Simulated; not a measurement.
# TeSe: the cost of one run

Program: an electronic-structure code. Level of theory: DFT PBE, scalar-relativistic, plane waves, PAW. These are calculated values, not measurements.

**1. Starting point**

It takes space group P1 (No. 1, triclinic). Conventional cell: a = 4.424 Å, b = 4.532 Å, c = 10.897 Å, α = 88.73°, β = 89.38°, γ = 61.80°. Te (site symmetry 1) has 1 Se at 2.63 Å and 1 Te at 2.82 Å as nearest neighbours. Around Te (site symmetry 1) lie 1 Se at 2.62 Å and 1 Te at 2.82 Å. Te (site symmetry 1) is surrounded by 2 Se at 2.58 to 2.60 Å. Se (site symmetry 1) has 1 Se at 2.40 Å and 1 Te at 2.62 Å as nearest neighbours. Se (site symmetry 1) has 2 Te at 2.60 to 2.63 Å as nearest neighbours. Se (site symmetry 1) has 1 Se at 2.40 Å and 1 Te at 2.58 Å as nearest neighbours.

Coordinates:

```cif
data_structure
_symmetry_space_group_name_H-M 'P 1'
_symmetry_Int_Tables_number 1
_cell_length_a 4.4239
_cell_length_b 4.5321
_cell_length_c 10.8972
_cell_angle_alpha 88.733
_cell_angle_beta 89.382
_cell_angle_gamma 61.799
_cell_volume 192.50
loop_
_atom_site_label
_atom_site_type_symbol
_atom_site_fract_x
_atom_site_fract_y
_atom_site_fract_z
_atom_site_occupancy
Te1 Te 0.98779 0.74376 0.99659 1
Te2 Te 0.24992 0.00176 0.17519 1
Te3 Te 0.24344 0.00986 0.66158 1
Se1 Se 0.76719 0.22847 0.34191 1
Se2 Se 0.76533 0.22355 0.82819 1
Se3 Se 0.98633 0.79259 0.49645 1
```

The structure comes from the Materials Project (structure only).

**2. Ground state at the listed geometry**

input.yaml

```yaml
crystal:
  lattice:
    - [4.4238819977, 0.0, 0.0]
    - [2.1417399395, 3.9941010141, 0.0]
    - [0.1176113845, 0.2102834884, 10.8945089208]
  atoms:
    - { symbol: Te, position: [0.98778757, 0.74376159, 0.99658745] }
    - { symbol: Te, position: [0.24992026, 0.00176141, 0.17519089] }
    - { symbol: Te, position: [0.24344158, 0.00985607, 0.66157666] }
    - { symbol: Se, position: [0.76718732, 0.22847425, 0.34190776] }
    - { symbol: Se, position: [0.76532657, 0.22355355, 0.82818801] }
    - { symbol: Se, position: [0.98633471, 0.79259311, 0.49644922] }
basis:
  ecutwfc: 420
  fft_grid_basis: typed
kpoints:
  mp_grid: { grid: [6, 6, 4] }
hamiltonian:
  xc: pbe
  pseudopotentials: { kind: paw }
scf:
  occupations: { method: gaussian, width: 0.05 }
output:
  forces: true
  stress: true
  eigenvalues: true
  bader: true
  write_density: true
  volumetric_format: npy
  elf: true
```

The run is started by

```
$ dft run input.yaml --threads 2 --pin off --max-ram 4096MiB --backend cpu --events-out ev --progress --plain --runs-dir out
```

What time and memory should one allow on 2 threads of Arm Neoverse N1, shared host?

About 2.1 min, with a peak of 0.8 GiB.
